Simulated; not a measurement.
# ZrSi+ (sextet): correlated methods under varied settings at distance Zr1–Si2 = 2.250 Å

What do other methods and options give for ZrSi+ (sextet) at this geometry, and how long do they take?

Computed with an electronic-structure code, Gaussian basis. Level: the settings change from run to run.

45 further runs of the same task are left out: 30 for a known fault of the program, 12 that didn't finish, 3 set aside as unsound or not needed.

## 1. The system

The geometry derives from a PBE0/def2-TZVP stationary point (not a proven minimum). One bond is set to the value named and the two fragments are kept rigid. No spin-orbit coupling is included. Elements past krypton take def2 core potentials.

2 atoms, charge 1, spin multiplicity 6.

Atoms are counted from 1 here; the program's logs count them from 0.

Bond lengths: Zr1–Si2 2.250 Å.

Geometry (Å):

```csv
atom,x (Å),y (Å),z (Å)
Zr1,0.0000,0.0000,0.0000
Si2,0.0000,0.0000,2.2500
```

## 2. CASSCF(7,8)/def2-SVP

Input file in.yaml:

```yaml
crystal:
  periodic: [false, false, false]
  atoms:
    - {symbol: Zr, position_ang: [0.000000, 0.000000, 0.000000]}
    - {symbol: Si, position_ang: [0.000000, 0.000000, 2.250000]}
basis:
  gaussian: {orbitals: def2-SVP}
total_charge: 1
magnetization: {spin_polarized: false, initial_magnetization: 5}
correlation: {active_space: {window: {electrons: 7, orbitals: 8}}}
scf: {lower_state_search: full}
```

On the command line:

```console
> dft run in.yaml --threads 1 --pin off --events-out ev --progress --plain --max-ram 2393MiB
```

Log:

```text
Functional definition: HF
  name "HF"
  cite "Fock, Z. Phys. 61, 126 (1930) doi:10.1007/BF01340294"
  parent pbe
  exchange = exact_x
  correlation = 0
496 factors; integrals over basis functions are off by at most 7.4e-4 eV
mean field evaluation 1: about -9115.0034 eV, gradient 1.3e1 eV
mean field evaluation 2: about -9115.0665 eV, gradient 1.3e1 eV
mean field evaluation 4: about -9115.9352 eV, gradient 1.8e0 eV
mean field evaluation 8: about -9115.9740 eV, gradient 3.8e-1 eV
mean field evaluation 16: about -9115.9785 eV, gradient 1.5e-6 eV
mean field evaluation 32: about -9114.6193 eV, gradient 3.5e0 eV
mean field evaluation 64: about -9114.6983 eV, gradient 2.5e-6 eV
mean field evaluation 96: about -9110.5004 eV, gradient 1.4e1 eV
mean field evaluation 128: about -9114.8414 eV, gradient 1.5e-2 eV
mean field evaluation 160: about -9115.0729 eV, gradient 1.3e1 eV
mean field evaluation 192: about -9015.2304 eV, gradient 1.3e2 eV
mean field evaluation 224: about -9114.6815 eV, gradient 4.3e-1 eV
mean field evaluation 256: about -9114.8332 eV, gradient 1.3e0 eV
mean field evaluation 288: about -9115.9785 eV, gradient 1.4e-4 eV
mean field evaluation 320: about -9094.2644 eV, gradient 1.4e2 eV
mean field evaluation 352: about -9115.8986 eV, gradient 6.9e-1 eV
mean field -9115.97851915 eV, -335.0060315465 hartree, gradient 1.5e-6 eV, S^2 8.750000; 23 other end points of the search recorded, 0 dependent functions left out
reference -9115.97851915 eV, -335.0060315465 hartree; 15, 10 occupied and 34, 39 virtual orbitals, 496 factors
state -9116.73270105 eV, -335.0337472201 hartree
Total energy: -9116.73270105 eV, -335.0337472201 hartree
```

It took 7.5 s on 1 thread of Arm Neoverse V1, shared host.

From the report: 224 determinants; active occupations 1.95, 1.00, 1.00, 1.00, 0.99, 0.99, 0.03, 0.03.

## 3. CCSDT/def2-SVP

Input file in.yaml:

```yaml
crystal:
  periodic: [false, false, false]
  atoms:
    - {symbol: Zr, position_ang: [0.000000, 0.000000, 0.000000]}
    - {symbol: Si, position_ang: [0.000000, 0.000000, 2.250000]}
basis:
  gaussian: {orbitals: def2-SVP}
total_charge: 1
magnetization: {spin_polarized: true, initial_magnetization: 5}
hamiltonian: {xc: {name: B3LYP}}
correlation: {method: ccsdt, electrons: outside_noble_gas}
accuracy: high
scf: {lower_state_search: light}
```

Launched as before.

Log, cut to the lines that bear on the results:

```text
Functional definition: B3LYP
  name "B3LYP"
  cite "Stephens, Devlin, Chabalowski & Frisch, J. Phys. Chem. 98, 11623 (1994) doi:10.1021/j100096a001"
  cite "Becke, Phys. Rev. A 38, 3098 (1988) doi:10.1103/PhysRevA.38.3098"
  cite "Lee, Yang & Parr, Phys. Rev. B 37, 785 (1988) doi:10.1103/PhysRevB.37.785"
  cite "Vosko, Wilk & Nusair, Can. J. Phys. 58, 1200 (1980) doi:10.1139/p80-159"
[...]
886 factors; integrals over basis functions are off by at most 3.4e-9 eV
[...]
mean field -9143.61471932 eV, -336.0216431705 hartree, gradient 2.3e-8 eV, S^2 8.750959; 4 other end points of the search recorded, 0 dependent functions left out
9 core orbitals not correlated: weight in the atoms' cores, before any rotation towards them, 0.994 or more for the frozen orbitals, at most 0.004 for the correlated occupied ones
reference -9115.67943671 eV, -334.9950404697 hartree; 6, 1 occupied and 34, 39 virtual orbitals, 886 factors
second order -2.58164761 eV of doubles, -0.19056750 eV of singles
cycle   1  -3.01568833 eV  change   -2.5e-1 eV  update   7.5e-2
[...]
cycle  30  -3.31940289 eV  change   1.2e-10 eV  update  5.9e-10
Total energy: -9118.99883960 eV, -335.1170262758 hartree
```

It took 18 s on 1 thread of Arm Neoverse V1, shared host.

From the report: ⟨S²⟩ of the determinant 8.751 (pure sextet: 8.75); correlation -3.3194 eV; T1 0.025; largest double amplitude 0.05. The orbitals are Kohn-Sham ones, so correlation energy and T1 don't compare with those on Hartree-Fock orbitals.

## 4. CCSD on ROHF/def2-SVP

Input file in.yaml:

```yaml
crystal:
  periodic: [false, false, false]
  atoms:
    - {symbol: Zr, position_ang: [0.000000, 0.000000, 0.000000]}
    - {symbol: Si, position_ang: [0.000000, 0.000000, 2.250000]}
basis:
  gaussian: {orbitals: def2-SVP}
total_charge: 1
magnetization: {spin_polarized: false, initial_magnetization: 5}
correlation: {method: ccsd, electrons: all}
output: {forces: true}
```

Launched as before.

Log, cut to the lines that bear on the results:

```text
Functional definition: HF
  name "HF"
  cite "Fock, Z. Phys. 61, 126 (1930) doi:10.1007/BF01340294"
  parent pbe
[...]
496 factors; integrals over basis functions are off by at most 7.4e-4 eV
[...]
mean field -9115.97851915 eV, -335.0060315465 hartree, gradient 1.5e-6 eV, S^2 8.750000; 25 other end points of the search recorded, 0 dependent functions left out
[...]
determinant -9115.97851915 eV, -335.0060315465 hartree, with singles and doubles -9122.77667323 eV, -335.2558591012 hartree
determinant -9115.01428955 eV, -334.9705967625 hartree, with singles and doubles -9121.82176556 eV, -335.2207668916 hartree
determinant -9114.84144990 eV, -334.9642450223 hartree, with singles and doubles -9121.37801772 eV, -335.2044594593 hartree
determinant -9114.69825333 eV, -334.9589826457 hartree, with singles and doubles -9121.21742252 eV, -335.1985576943 hartree
[...]
determinant -9112.90042640 eV, -334.8929137245 hartree, with singles and doubles -9119.41594213 eV, -335.1323545112 hartree
determinant -9112.85578919 eV, -334.8912733372 hartree, with singles and doubles -9119.38672196 eV, -335.1312806895 hartree
determinant -9112.63642288 eV, -334.8832117741 hartree, with singles and doubles -9119.32311484 eV, -335.1289431713 hartree
reference -9115.97851915 eV, -335.0060315465 hartree; 15, 10 occupied and 34, 39 virtual orbitals, 496 factors
second order -6.20571351 eV of doubles, -0.07325605 eV of singles
cycle   1  -6.79883517 eV  change   -6.8e-4 eV  update   1.9e-3
[...]
cycle  11  -6.79962225 eV  change   -1.0e-7 eV  update   2.0e-7
[...]
Total energy: -9122.77814140 eV, -335.2559130554 hartree
Atom 0 at     0.000000     0.000000     0.000000 Å, force     0.000000     0.000000    -4.506173 eV/Å
Atom 1 at     0.000000     0.000000     2.250000 Å, force    -0.000000     0.000000     4.506173 eV/Å
Dipole moment:     0.000000    -0.000000    -0.382306 e Å
```

Wall time 30 s (1 thread of Arm Neoverse V1, shared host).

From the report: correlation -6.7996 eV; T1 0.021; largest double amplitude 0.04.

## 5. The runs in one table

```csv
level,correlated,functions,energy (eV),time
"CASSCF(7,8)/def2-SVP",,49,-9116.7327,7.5 s
CCSDT/def2-SVP (on B3LYP orbitals),outside noble gas,49,-9118.9988,18 s
CCSD on ROHF/def2-SVP,all,49,-9122.7781,30 s
```

## 6. Outcome

| quantity | value |
| --- | --- |
| runs | 3 |
| quickest | CASSCF(7,8)/def2-SVP, 7.5 s |
| slowest | CCSD on ROHF/def2-SVP, 30 s |

**Reading.** Total energies in different bases, with other cores or another treatment of relativity can't be set against each other. CCSD on ROHF/def2-SVP took 4 times as long as CASSCF(7,8)/def2-SVP; the jobs differ in more than the method.
